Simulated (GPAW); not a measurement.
TmIr:

```
CELL_PARAMETERS angstrom
3.35300 0.00000 0.00000
0.00000 3.35300 0.00000
0.00000 0.00000 3.35300
ATOMIC_POSITIONS crystal
Ir 0.00000 0.00000 0.00000
Tm 0.50000 0.50000 0.50000
```

Base run:

| Quantity | Value |
| --- | --- |
| Program | GPAW 26.7.0 |
| Functional | PBE |
| Potentials or basis | GPAW PAW data sets (gpaw-data 1.2.1) |
| Cutoff | 800 eV |
| Basis | pw |
| k mesh | 6 × 6 × 6 |
| Occupations | fermi-dirac, width 0.05 eV |
| Spin | collinear spin, ferromagnetic start |
| Starting moments | [0.6, 2.0] μB |

Its results: pressure 5.1 GPa; net moment 1.44 μB per cell; site moments Ir +0.02; Tm +1.45 μB.

Question: The run is repeated on the same cell with these changes: functional from PBE to LDA; potentials or basis from GPAW PAW data sets (gpaw-data 1.2.1) to the program's PAW data sets (release 1.2.1) made for this functional. What comes out?

Answer: Pressure -5.7 GPa; net moment 1.43 μB per cell; site moments Ir +0.02; Tm +1.44 μB.

Caveats: one-centre terms of the f shell are cut off; the magnetic or orbital state may not be the lowest.

Wall times with 2 atoms in the input: LDA band structure, 4.2 min; PBE band structure, 4.3 min. They ran on one thread of Arm Neoverse V2. This isn't a like-for-like benchmark. The hosts were shared with other jobs, which can slow a run.
